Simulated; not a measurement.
# KSrRe4: one candidate of a structure search

Where does this trial cell of KSrRe4 go when cell and atoms are let free?

Method: DFT PBE, scalar-relativistic, plane waves, PAW.

**1. The system as given**

It takes space group F-43m (No. 216, cubic). Conventional cell: a = 8.132 Å, b = 8.132 Å, c = 8.132 Å, α = 90.00°, β = 90.00°, γ = 90.00°. K (site symmetry -43m) has 12 Re at 3.37 Å and 4 Sr at 3.52 Å in its first shell of neighbours. Around Sr (site symmetry -43m) lie 12 Re at 3.37 Å and 4 K at 3.52 Å. Re (site symmetry 3m) is surrounded by 6 Re at 2.87 to 2.88 Å and 3 Sr at 3.37 Å and 3 K at 3.37 Å.

Coordinates:

```xyz
6
Lattice="0.0000 4.0658 4.0658 4.0658 0.0000 4.0658 4.0658 4.0658 0.0000" Properties=species:S:1:pos:R:3 pbc="T T T"
K     6.0987    6.0987    6.0987
Sr    0.0000    0.0000    0.0000
Re    3.0486    5.0830    5.0830
Re    3.0486    3.0486    3.0486
Re    5.0830    3.0486    5.0830
Re    5.0830    5.0830    3.0486
```

A structure generator made this guess: species swapped into a database cell of HfTiMo4 (F-43m, No. 216), with K on the Hf sites, Sr on the Ti sites and Re on the Mo sites. Its size is a rough estimate.

**2. Probe: one point on a coarse mesh**

File input.yaml:

```yaml
crystal:
  lattice:
    - [0.0, 4.06580522, 4.06580522]
    - [4.06580522, 0.0, 4.06580522]
    - [4.06580522, 4.06580522, 0.0]
  atoms:
    - { symbol: K, position: [0.75, 0.75, 0.75] }
    - { symbol: Sr, position: [0.0, 0.0, 0.0] }
    - { symbol: Re, position: [0.87526402, 0.37491199, 0.37491199] }
    - { symbol: Re, position: [0.37491199, 0.37491199, 0.37491199] }
    - { symbol: Re, position: [0.37491199, 0.87526402, 0.37491199] }
    - { symbol: Re, position: [0.37491199, 0.37491199, 0.87526402] }
basis:
  ecutwfc: 420
kpoints:
  mp_grid: { grid: [4, 4, 4] }
hamiltonian:
  xc: pbe
scf:
  occupations: { method: gaussian, width: 0.1 }
  lower_state_search: "off"
output:
  forces: true
  stress: true
  eigenvalues: true
```

Command:

```bash
> dft run input.yaml --threads 1 --pin off --max-ram 2560MiB --backend cpu --events-out ev --progress --plain --runs-dir out
```

Output (excerpt; [...] marks lines left out):

```text
Warning: RAYON_NUM_THREADS=1 ignored (pool sized by the plan → 1); use --threads N
[...]
Pseudopotentials: kind: paw
Pseudopotential: K, paw, valence charge 9, recommended cutoff 420 eV (normal), K.paw
Pseudopotential: Sr, paw, valence charge 10, recommended cutoff 420 eV (normal), Sr.paw
Pseudopotential: Re, paw, valence charge 15, recommended cutoff 420 eV (normal), Re.paw
Functional definition: PBE
[...]
Crystal: 6 atoms, lattice volume = 134.422 Å³
Basis set: ecut = 420 eV, 2685 PW (Γ), exchange–correlation on 80×80×80 points (8 copies of the dense FFT grid, shifted against one another)
Bands: 48, of which v1, the nominal top of the filled ones, is band 40 counted from 1 (39 counted from 0)
Symmetry: 24 space group operations
[...]
SCF converged after 7 iterations
Free energy (F): -48547.628406 eV
[...]
E sigma→0 (E₀):  -48547.610977 eV
Entropy (-TS):   -0.034858 eV (-5.810 meV/atom)
Fermi energy:    13.268819 eV
[...]
--- Forces (eV/Å), atoms counted from 1 ---
  atom   1  K     -0.00000000     0.00000000    -0.00000000
  atom   2  Sr     0.00000000     0.00000000     0.00000000
  atom   3  Re     0.03767533    -0.03767533    -0.03767533
  atom   4  Re     0.03767533     0.03767533     0.03767533
  atom   5  Re    -0.03767533     0.03767533    -0.03767533
  atom   6  Re    -0.03767533    -0.03767533     0.03767533
[...]
--- Stress (GPa, compression-positive) ---
      -13.465544       0.000000       0.000000
        0.000000     -13.465544      -0.000000
        0.000000      -0.000000     -13.465544
  P = ⅓ Tr σ = -13.4655 GPa (-134.655 kbar)
--- Band table (eV; the first three rows and the last of 8) ---
[...]
```

It took 3.8 s on 1 thread of Intel Xeon Platinum 8259CL at 2.50GHz (Skylake/Cascade Lake), shared host; peak memory 0.42 GiB.

From the probe: pressure -13.5 GPa, largest force 0.07 eV/Å, gap on this mesh none (metal). A cheap, loose relaxation comes first.

**3. A loose first relaxation**

Changes to input.yaml since step 2:

```diff
@@ -25 +25,6 @@
   eigenvalues: true
+relax:
+  adjacent_minimum: "off"
+  f_tol: 0.04
+  max_steps: 70
+  cell: { stress_tol: 0.4 }
```

Command:

```bash
> dft run input.yaml --threads 1 --pin off --max-ram 2560MiB --backend cpu --events-out ev --progress --plain --runs-dir out
```

Output:

```text
Warning: RAYON_NUM_THREADS=1 ignored (pool sized by the plan → 1); use --threads N
Engine: dft, x86_64-unknown-linux-gnu
[... 5 set-up lines as earlier in the session ...]
  parameter kappa = 0.804
  parameter beta = 0.06672455060314922
  exchange = pbe_x(kappa = kappa, mu = beta*pi^2/3)
  correlation = pbe_c(beta = beta)
Crystal: 6 atoms, lattice volume = 134.422 Å³
Basis set: ecut = 420 eV, 2685 PW (Γ), exchange–correlation on 80×80×80 points (8 copies of the dense FFT grid, shifted against one another)
Bands: 48, of which v1, the nominal top of the filled ones, is band 40 counted from 1 (39 counted from 0)
[... 1 set-up line as earlier in the session ...]
Space group: F-43m (ITA 216), of the structure as read, at distance tolerance 5.1e-5 Å
k-points: 8 of 64 (time reversal used)
Non-local potential: K, projectors of the file, l = 0: 3, l = 1: 2, l = 2: 2
Non-local potential: Sr, projectors of the file, l = 0: 3, l = 1: 2, l = 2: 2
Non-local potential: Re, projectors of the file, l = 0: 3, l = 1: 2, l = 2: 2, l = 3: 1
PAW form: soft (Blöchl's): semilocal exchange-correlation on the pseudo side does not see the compensation charge
PAW one-centre angular grid: K, 110 points (default); XC on 64 Gauss nodes
PAW one-centre angular grid: Sr, 110 points (default); XC on 64 Gauss nodes
PAW one-centre angular grid: Re, 590 points (default); XC on 64 Gauss nodes
Initial density: superposition of atomic densities (neutral atoms: chi_scale 0, normalization atom), corrected by the library's trained network
Initial wavefunctions: pseudopotential atomic-orbital guess
Functional: x = pbe(κ = 0.804, μ = 0.2195149727645171), c = pbe(β = 0.06672455060314922)
SCF iter   1: F=—  HF=-48547.646274 eV  |F-HF|=—  |Δ(HF+E_count)|=         —  Δρ=8.36e-3  dr2=9.48e-2  ethr=1.77e-3  ⟨swp⟩=6.6  Hψ=1432  notcnv=0
preconditioner: auto → Resta (q_TF=auto, 2.497 Å⁻¹)  ε∞=10.6  [insulator: Δε(μ)=0.119 eV  Ē_g=6.796 eV  σ=0.100 eV  W_gap=0.60  n_scr=26 (ndim 8)  ℏωp=21.0 eV  f_vac=0.000  D(μ)=5.91/eV (n_scr^D=58)  ε∞_Penn≈10.6]
SCF iter   2: F=—  HF=-48547.635961 eV  |F-HF|=—  |Δ(HF+E_count)|=   1.03e-2  Δρ=4.54e-3  dr2=2.98e-2  ethr=1.20e-4  ⟨swp⟩=1.8  Hψ=471  notcnv=0  defer=1
SCF iter   3: F=—  HF=-48547.628518 eV  |F-HF|=—  |Δ(HF+E_count)|=   7.44e-3  Δρ=6.76e-4  dr2=7.91e-4  ethr=3.78e-5  ⟨swp⟩=2.0  Hψ=483  notcnv=0  defer=1
SCF iter   4: F=—  HF=-48547.628375 eV  |F-HF|=—  |Δ(HF+E_count)|=   1.43e-4  Δρ=1.98e-4  dr2=4.90e-5  ethr=1.00e-6  ⟨swp⟩=2.0  Hψ=463  notcnv=0  defer=1
SCF iter   5: F=—  HF=-48547.628405 eV  |F-HF|=—  |Δ(HF+E_count)|=   3.04e-5  Δρ=4.50e-5  dr2=3.19e-6  ethr=6.20e-8  ⟨swp⟩=2.0  Hψ=497  notcnv=0  defer=2
SCF iter   6: F=—  HF=-48547.628406 eV  |F-HF|=—  |Δ(HF+E_count)|=   6.00e-7  Δρ=1.18e-5  dr2=2.56e-7  ethr=4.04e-9  ⟨swp⟩=2.0  Hψ=537  notcnv=0  defer=2
SCF iter   7: F=-48547.628406 eV  HF=-48547.628406 eV  |F-HF|=6.84e-10  |Δ(HF+E_count)|=   5.20e-8  Δρ=2.41e-6  dr2=1.01e-8  ethr=1.27e-10  ⟨swp⟩=9.8  Hψ=1725  notcnv=0
SCF 1 converged in 7 iterations: F = -48547.628406 eV  dr2 = 1.01e-8
relax step   1: F+E_penalty+E_count = -48547.62840566 eV  Δ(F+E_penalty+E_count) = +0.000e0 eV  max|allowed force component| = 3.768e-2 eV/Å  Δτ_max = 0.0000 Å  P = -13.466 GPa  Ω = 134.422 Å³  (7 SCF iters, dr2 threshold 1.00e-7 eV, accepted)
Crystal: 6 atoms, lattice volume = 115.705 Å³
Basis set: ecut = 420 eV, 2229 PW (Γ), exchange–correlation on 80×80×80 points (8 copies of the dense FFT grid, shifted against one another)
Initial density: handed on by an earlier stage of this run
Initial wavefunctions: those handed on with the density
iter 1 solved again at ethr=1.47e-4 eV; its pass at ethr=3.10e-3 eV (dr2=1.16e-1 eV) is discarded
SCF iter   1: F=—  HF=-48548.352683 eV  |F-HF|=—  |Δ(HF+E_count)|=         —  Δρ=7.16e-3  dr2=1.20e-1  ethr=1.47e-4  ⟨swp⟩=1.1  Hψ=1928  notcnv=0
preconditioner: auto → Resta (q_TF=auto, 2.560 Å⁻¹)  ε∞=10.5  [insulator: Δε(μ)=0.097 eV  Ē_g=7.362 eV  σ=0.100 eV  W_gap=0.51  n_scr=26 (ndim 8)  ℏωp=22.6 eV  f_vac=0.000  D(μ)=6.75/eV (n_scr^D=58)  ε∞_Penn≈10.5]
SCF iter   2: F=—  HF=-48548.331944 eV  |F-HF|=—  |Δ(HF+E_count)|=   2.07e-2  Δρ=3.75e-3  dr2=3.33e-2  ethr=1.47e-4  ⟨swp⟩=1.9  Hψ=430  notcnv=0
preconditioner: auto → Kerker (q_TF=auto, 2.560 Å⁻¹)  [metal: Δε(μ)=0.090 eV  Ē_g=7.335 eV  σ=0.100 eV  W_gap=0.48  n_scr=26 (ndim 8)  ℏωp=22.6 eV  f_vac=0.000  D(μ)=6.80/eV (n_scr^D=64)]
SCF iter   3: F=—  HF=-48548.324581 eV  |F-HF|=—  |Δ(HF+E_count)|=   7.36e-3  Δρ=7.90e-4  dr2=1.45e-3  ethr=4.22e-5  ⟨swp⟩=2.0  Hψ=496  notcnv=0
SCF iter   4: F=—  HF=-48548.324144 eV  |F-HF|=—  |Δ(HF+E_count)|=   4.37e-4  Δρ=2.24e-4  dr2=1.13e-4  ethr=1.83e-6  ⟨swp⟩=2.0  Hψ=502  notcnv=0
SCF iter   5: F=—  HF=-48548.324137 eV  |F-HF|=—  |Δ(HF+E_count)|=   6.52e-6  Δρ=7.01e-5  dr2=1.40e-5  ethr=1.43e-7  ⟨swp⟩=2.0  Hψ=541  notcnv=0
SCF iter   6: F=—  HF=-48548.324134 eV  |F-HF|=—  |Δ(HF+E_count)|=   3.40e-6  Δρ=2.02e-5  dr2=7.90e-7  ethr=1.77e-8  ⟨swp⟩=2.0  Hψ=520  notcnv=0
SCF iter   7: F=-48548.324134 eV  HF=-48548.324134 eV  |F-HF|=3.71e-9  |Δ(HF+E_count)|=   1.62e-7  Δρ=5.35e-6  dr2=3.50e-8  ethr=7.59e-10  ⟨swp⟩=6.2  Hψ=1519  notcnv=0
SCF 2 converged in 7 iterations: F = -48548.324134 eV  dr2 = 3.50e-8
relax step   2: F+E_penalty+E_count = -48548.32413373 eV  Δ(F+E_penalty+E_count) = -6.957e-1 eV  max|allowed force component| = 7.044e-3 eV/Å  Δτ_max = 0.0052 Å  P = +4.055 GPa  Ω = 115.705 Å³  energy of the carried Pulay correction = +8.318e-3 eV  (7 SCF iters, dr2 threshold 6.00e-7 eV, accepted)
Crystal: 6 atoms, lattice volume = 119.556 Å³
Basis set: ecut = 420 eV, 2277 PW (Γ), exchange–correlation on 80×80×80 points (8 copies of the dense FFT grid, shifted against one another)
iter 1 solved again at ethr=5.44e-6 eV; its pass at ethr=3.10e-3 eV (dr2=4.29e-3 eV) is discarded
SCF iter   1: F=—  HF=-48548.361292 eV  |F-HF|=—  |Δ(HF+E_count)|=         —  Δρ=1.33e-3  dr2=4.72e-3  ethr=5.44e-6  ⟨swp⟩=2.0  Hψ=1721  notcnv=0
preconditioner: auto → Kerker (q_TF=auto, 2.546 Å⁻¹)  [metal: Δε(μ)=0.050 eV  Ē_g=7.190 eV  σ=0.100 eV  W_gap=0.27  n_scr=26 (ndim 8)  ℏωp=22.3 eV  f_vac=0.000  D(μ)=7.23/eV (n_scr^D=64)]
SCF iter   2: F=—  HF=-48548.360657 eV  |F-HF|=—  |Δ(HF+E_count)|=   6.35e-4  Δρ=8.12e-4  dr2=1.95e-3  ethr=5.44e-6  ⟨swp⟩=1.4  Hψ=398  notcnv=0
SCF iter   3: F=—  HF=-48548.360198 eV  |F-HF|=—  |Δ(HF+E_count)|=   4.59e-4  Δρ=1.90e-4  dr2=1.08e-4  ethr=2.47e-6  ⟨swp⟩=2.0  Hψ=499  notcnv=0
SCF iter   4: F=—  HF=-48548.360142 eV  |F-HF|=—  |Δ(HF+E_count)|=   5.56e-5  Δρ=6.15e-5  dr2=6.58e-6  ethr=1.37e-7  ⟨swp⟩=2.2  Hψ=535  notcnv=0
SCF iter   5: F=—  HF=-48548.360140 eV  |F-HF|=—  |Δ(HF+E_count)|=   1.61e-6  Δρ=2.07e-5  dr2=1.11e-6  ethr=8.33e-9  ⟨swp⟩=2.2  Hψ=602  notcnv=0
SCF iter   6: F=-48548.360140 eV  HF=-48548.360140 eV  |F-HF|=4.67e-8  |Δ(HF+E_count)|=   2.32e-7  Δρ=5.51e-6  dr2=7.35e-8  ethr=7.59e-10  ⟨swp⟩=6.4  Hψ=1425  notcnv=0
SCF 3 converged in 6 iterations: F = -48548.360140 eV  dr2 = 7.35e-8
relax step   3: F+E_penalty+E_count = -48548.36014010 eV  Δ(F+E_penalty+E_count) = -3.601e-2 eV  max|allowed force component| = 1.221e-2 eV/Å  Δτ_max = 0.0010 Å  P = -0.777 GPa  Ω = 119.556 Å³  energy of the carried Pulay correction = +6.506e-3 eV  (6 SCF iters, dr2 threshold 6.00e-7 eV, accepted)
Crystal: 6 atoms, lattice volume = 118.919 Å³
iter 1 solved again at ethr=1.21e-7 eV; its pass at ethr=3.10e-3 eV (dr2=9.59e-5 eV) is discarded
SCF iter   1: F=—  HF=-48548.362112 eV  |F-HF|=—  |Δ(HF+E_count)|=         —  Δρ=2.35e-4  dr2=1.35e-4  ethr=1.21e-7  ⟨swp⟩=3.0  Hψ=1791  notcnv=0
preconditioner: auto → Kerker (q_TF=auto, 2.549 Å⁻¹)  [metal: Δε(μ)=0.067 eV  Ē_g=7.218 eV  σ=0.100 eV  W_gap=0.36  n_scr=26 (ndim 8)  ℏωp=22.3 eV  f_vac=0.000  D(μ)=7.17/eV (n_scr^D=64)]
SCF iter   2: F=—  HF=-48548.362092 eV  |F-HF|=—  |Δ(HF+E_count)|=   2.00e-5  Δρ=1.38e-4  dr2=5.19e-5  ethr=1.21e-7  ⟨swp⟩=1.9  Hψ=427  notcnv=0
SCF iter   3: F=—  HF=-48548.362079 eV  |F-HF|=—  |Δ(HF+E_count)|=   1.25e-5  Δρ=3.08e-5  dr2=3.33e-6  ethr=6.57e-8  ⟨swp⟩=2.0  Hψ=500  notcnv=0
iter 4 did not close the SCF: its close was put off for the readings that it lacked (scf_convergence_deferred on its scf_iter line)
SCF iter   4: F=-48548.362078 eV  HF=-48548.362078 eV  |F-HF|=1.46e-7  |Δ(HF+E_count)|=   1.14e-6  Δρ=1.07e-5  dr2=2.43e-7  ethr=4.22e-9  ⟨swp⟩=2.0  Hψ=501  notcnv=0
iter 5 did not close the SCF: its close was put off for the readings that it lacked (scf_convergence_deferred on its scf_iter line)
SCF iter   5: F=-48548.362078 eV  HF=-48548.362078 eV  |F-HF|=1.15e-8  |Δ(HF+E_count)|=   6.03e-8  Δρ=2.67e-6  dr2=1.74e-8  ethr=3.08e-10  ⟨swp⟩=2.0  Hψ=513  notcnv=0
SCF iter   6: F=-48548.362078 eV  HF=-48548.362078 eV  |F-HF|=9.60e-10  |Δ(HF+E_count)|=   3.86e-9  Δρ=7.80e-7  dr2=1.48e-9  ethr=2.20e-11  ⟨swp⟩=2.0  Hψ=989  notcnv=0
SCF 4 converged in 6 iterations: F = -48548.362078 eV  dr2 = 1.48e-9
relax step   4: F+E_penalty+E_count = -48548.36207815 eV  Δ(F+E_penalty+E_count) = -1.938e-3 eV  max|allowed force component| = 5.129e-3 eV/Å  Δτ_max = 0.0005 Å  P = -0.030 GPa  Ω = 118.919 Å³  energy of the carried Pulay correction = +6.802e-3 eV  (6 SCF iters, dr2 threshold 6.00e-7 eV, accepted)
Initial wavefunctions: pseudopotential atomic-orbital guess (no wavefunctions were taken with the density)
iter 1 solved again at ethr=9.33e-7 eV; its pass at ethr=3.10e-3 eV (dr2=7.37e-4 eV) is discarded
SCF iter   1: F=—  HF=-48548.355366 eV  |F-HF|=—  |Δ(HF+E_count)|=         —  Δρ=3.66e-4  dr2=2.13e-5  ethr=9.33e-7  ⟨swp⟩=3.0  Hψ=2420  notcnv=0
preconditioner: auto → Kerker (q_TF=auto, 2.549 Å⁻¹)  [metal: Δε(μ)=0.066 eV  Ē_g=7.216 eV  σ=0.100 eV  W_gap=0.35  n_scr=26 (ndim 8)  ℏωp=22.3 eV  f_vac=0.000  D(μ)=7.17/eV (n_scr^D=64)]
SCF iter   2: F=—  HF=-48548.355358 eV  |F-HF|=—  |Δ(HF+E_count)|=   7.51e-6  Δρ=1.89e-4  dr2=5.41e-6  ethr=2.70e-8  ⟨swp⟩=2.2  Hψ=659  notcnv=0
SCF iter   3: F=—  HF=-48548.355384 eV  |F-HF|=—  |Δ(HF+E_count)|=   2.58e-5  Δρ=9.97e-6  dr2=3.50e-8  ethr=6.85e-9  ⟨swp⟩=2.2  Hψ=641  notcnv=0
iter 4 did not close the SCF: its close was put off for the readings that it lacked (scf_convergence_deferred on its scf_iter line)
SCF iter   4: F=-48548.355384 eV  HF=-48548.355384 eV  |F-HF|=2.40e-9  |Δ(HF+E_count)|=   1.60e-8  Δρ=1.73e-6  dr2=3.70e-9  ethr=4.44e-11  ⟨swp⟩=2.5  Hψ=580  notcnv=0
iter 5 did not close the SCF: its close was put off for the readings that it lacked (scf_convergence_deferred on its scf_iter line)
SCF iter   5: F=-48548.355384 eV  HF=-48548.355384 eV  |F-HF|=2.76e-10  |Δ(HF+E_count)|=  4.95e-10  Δρ=5.45e-7  dr2=4.28e-10  ethr=4.69e-12  ⟨swp⟩=2.0  Hψ=475  notcnv=0
SCF iter   6: F=-48548.355384 eV  HF=-48548.355384 eV  |F-HF|=2.18e-11  |Δ(HF+E_count)|=  7.28e-11  Δρ=8.55e-8  dr2=1.91e-11  ethr=1.00e-12  ⟨swp⟩=2.5  Hψ=1122  notcnv=0
SCF 5 converged in 6 iterations: F = -48548.355384 eV  dr2 = 1.91e-11
relax step   5: F+E_penalty+E_count = -48548.35538397 eV  Δ(F+E_penalty+E_count) = +6.694e-3 eV  max|allowed force component| = 5.100e-3 eV/Å  Δτ_max = 0.0000 Å  P = -0.040 GPa  Ω = 118.919 Å³  stress off target by 4.01e-2 GPa  SCF on the basis re-selected at this cell (its energy is not comparable with the rows above)  (6 SCF iters)
basis re-selected at this cell: Δ(F+E_penalty+E_count) = +6.694e-3 eV, ΔP = -0.010 GPa vs the last step (what re-selecting the basis moved, of the pressure what is left beyond the Pulay correction that the steps carried, after the strain that the cell walked since its last selection, with what the two solves' SCF thresholds leave and, on support functions, any second-order correction that the steps lacked; it is no measure of the basis error at this ecutwfc). This SCF's stress stands 4.01e-2 GPa from its target on what of the cell is left free (relax.cell.stress_tol is 4.00e-1 GPa) and its largest allowed force component is 5.10e-3 eV/Å (relax.f_tol is 4.00e-2 eV/Å): within both
SCF converged after 6 iterations
Free energy (F): -48548.355384 eV
Harris-Foulkes:  -48548.355384 eV  (|F-HF|=2.18e-11)
Internal energy: -48548.319520 eV  (E = F + TS)
E sigma→0 (E₀):  -48548.337452 eV
Entropy (-TS):   -0.035864 eV (-5.977 meV/atom)
Fermi energy:    15.493932 eV
--- Per-component energies (eV) ---
  E_band       = -790.864302
  E_kinetic    = 2652.147717
  E_local      = -5677.825978  (includes V_loc(G=0)·N_el)
  E_nonlocal   = 420.568956
  E_hartree    = 1997.303605
  E_xc         = -1917.244445
  E_vxc        = -1534.216455  (∫ρ·V_xc dr)
  E_paw        = -38114.662447  (= ΣΔE_a)
  E_vpaw       = -646.145311  (= ΣTr[D̂ρ^β])
  E_aug_tail   = -0.000318  (compensation charges beyond the density's cutoff)
  E_ewald      = -7908.606610
  E_smearing   = -0.035864  (= −TS)
  E_closure    = 0.000000  (closes the sum)
  Σ components = -48548.355384   (vs F -48548.355384, Δ=0.00e0)
--- Forces (eV/Å), atoms counted from 1 ---
  atom   1  K     -0.00000000     0.00000000     0.00000000
  atom   2  Sr     0.00000000    -0.00000000    -0.00000000
  atom   3  Re     0.00509995    -0.00509995    -0.00509995
  atom   4  Re     0.00509995     0.00509995     0.00509995
  atom   5  Re    -0.00509995     0.00509995    -0.00509995
  atom   6  Re    -0.00509995    -0.00509995     0.00509995
  max |Σ_I F_I| component: 6.51e-17 eV/Å
--- Stress (GPa, compression-positive) ---
       -0.040084       0.000000       0.000000
        0.000000      -0.040084       0.000000
        0.000000      -0.000000      -0.040084
  P = ⅓ Tr σ = -0.0401 GPa (-0.401 kbar)
--- Band table (eV; the first three rows and the last of 8) ---
  k-point 0: bands = ["-64.3775", "-64.3037", "-64.3037", "-64.3037", "-26.8980", "-26.4310", "-26.4310", "-26.4310", "-26.2872", "-26.2872", "-25.9530", "-25.9530", "-25.9530", "-25.8718", "-25.8718", "-25.8718", "-18.2592", "-13.7219", "-0.5333", "-0.5333", "-0.5333", "2.5352", "2.5352", "2.5352", "7.8045", "10.8403", "11.0186", "11.0186", "11.0186", "12.5564", "12.5564", "13.0804", "13.0804", "13.0804", "16.3122", "16.3122", "16.3122", "16.4886", "16.4886", "16.4886", "16.5322", "16.5322", "17.1693", "17.1693", "17.1960", "17.1960", "17.1960", "17.2281"]
  k-point 1: bands = ["-64.3698", "-64.3114", "-64.3037", "-64.3037", "-26.8169", "-26.4030", "-26.3969", "-26.3969", "-26.2612", "-26.2612", "-26.0052", "-26.0052", "-25.9930", "-25.9530", "-25.8833", "-25.8833", "-18.2574", "-13.7218", "-0.5473", "-0.5322", "-0.5322", "2.5080", "2.5431", "2.5431", "8.4239", "11.1653", "11.3583", "11.3583", "11.4491", "12.7556", "12.7952", "12.7952", "13.2751", "13.2751", "15.1059", "15.3734", "15.3963", "15.3963", "15.5425", "15.5425", "16.4141", "16.5217", "16.5217", "17.0707", "17.0707", "17.5986", "18.1304", "18.1304"]
  k-point 2: bands = ["-64.3592", "-64.3222", "-64.3037", "-64.3037", "-26.7253", "-26.3697", "-26.3697", "-26.2691", "-26.2304", "-26.1557", "-26.1557", "-26.1360", "-26.1360", "-25.9529", "-25.8886", "-25.8886", "-18.2555", "-13.7216", "-0.5681", "-0.5311", "-0.5311", "2.5033", "2.5506", "2.5506", "9.2167", "11.7091", "11.7091", "11.8808", "12.0035", "12.3903", "13.3995", "13.3995", "13.6980", "13.7219", "13.9990", "13.9990", "14.0420", "14.0420", "14.6253", "14.6253", "16.3422", "16.4198", "16.4198", "16.9367", "16.9367", "17.9319", "18.6170", "18.6170"]
  k-point 7: bands = ["-64.3416", "-64.3397", "-64.3037", "-64.3037", "-26.5314", "-26.5207", "-26.2995", "-26.2975", "-26.1843", "-26.1751", "-26.1666", "-26.1609", "-26.0228", "-26.0227", "-25.9546", "-25.9545", "-18.2544", "-13.7214", "-0.5697", "-0.5520", "-0.5170", "2.5141", "2.5377", "2.5636", "10.5517", "10.5787", "12.2888", "12.3775", "12.8418", "12.8648", "12.8805", "13.0233", "13.3870", "13.5135", "13.7240", "13.9111", "14.2514", "14.2853", "14.5545", "14.7552", "15.7026", "15.7305", "15.7595", "15.7720", "17.1814", "17.2260", "18.2737", "18.3407"]
--- Relaxed structure (4 steps of the walk, 4 accepted, 1 SCFs on fresh bases) ---
  F+E_penalty+E_count = -48548.35538397 eV   max|allowed force component| = 5.100e-3 eV/Å   (the final SCF, on the basis selected at the relaxed cell)
  cell:  # Å, volume = 118.9192 Å³
    - [-4.6367885499349866e-33, 3.9030785498364415, 3.9030785498364415]
    - [3.9030785498364415, -9.426438260856841e-34, 3.9030785498364415]
    - [3.9030785498364415, 3.9030785498364415, -3.541283562862434e-33]
  atoms:
    - { symbol: K, position: [0.75, 0.75, 0.75] }
    - { symbol: Sr, position: [2.3111868843339357e-17, 2.3156312773213822e-17, 2.3127424218795425e-17] }
    - { symbol: Re, position: [0.8742550394059351, 0.37524832019802157, 0.37524832019802157] }
    - { symbol: Re, position: [0.37524832019802157, 0.37524832019802157, 0.37524832019802157] }
    - { symbol: Re, position: [0.37524832019802157, 0.8742550394059351, 0.37524832019802157] }
    - { symbol: Re, position: [0.37524832019802157, 0.37524832019802157, 0.8742550394059351] }
```

Wall time 21 s (1 thread of Intel Xeon Platinum 8259CL at 2.50GHz (Skylake/Cascade Lake), shared host); peak memory 0.44 GiB.

Step by step:

```
step  E - E(step 1) (eV/cell)  largest force component (eV/Å)  pressure (GPa)  volume (Å³)
   1                   0.0000                          0.0377          -13.47       134.42
   2                  -0.6957                          0.0070            4.05       115.71
   3                  -0.7317                          0.0122           -0.78       119.56
   4                  -0.7337                          0.0051           -0.03       118.92
   5                  -0.7270                          0.0051           -0.04       118.92
```

Step 1 is the start. Step 5 repeats the geometry before it on a plane-wave basis chosen anew for that cell, so its energy need not be comparable with the rows above.

Lengths and angles in the start's conventional setting:

|  | before | after | change |
| --- | --- | --- | --- |
| a (Å) | 8.132 | 7.806 | -4.0 % |
| b (Å) | 8.132 | 7.806 | -4.0 % |
| c (Å) | 8.132 | 7.806 | -4.0 % |
| volume (Å³/atom) | 22.40 | 19.82 | -11.5 % |
| shortest distance (Å) | 2.873 | 2.754 | -4.1 % |
| space group (0.01 Å) | F-43m | F-43m | same |

The run keeps the 24 symmetry operations of the start, so it could not have lowered the symmetry.

(Part 1 of 2 ends here.)
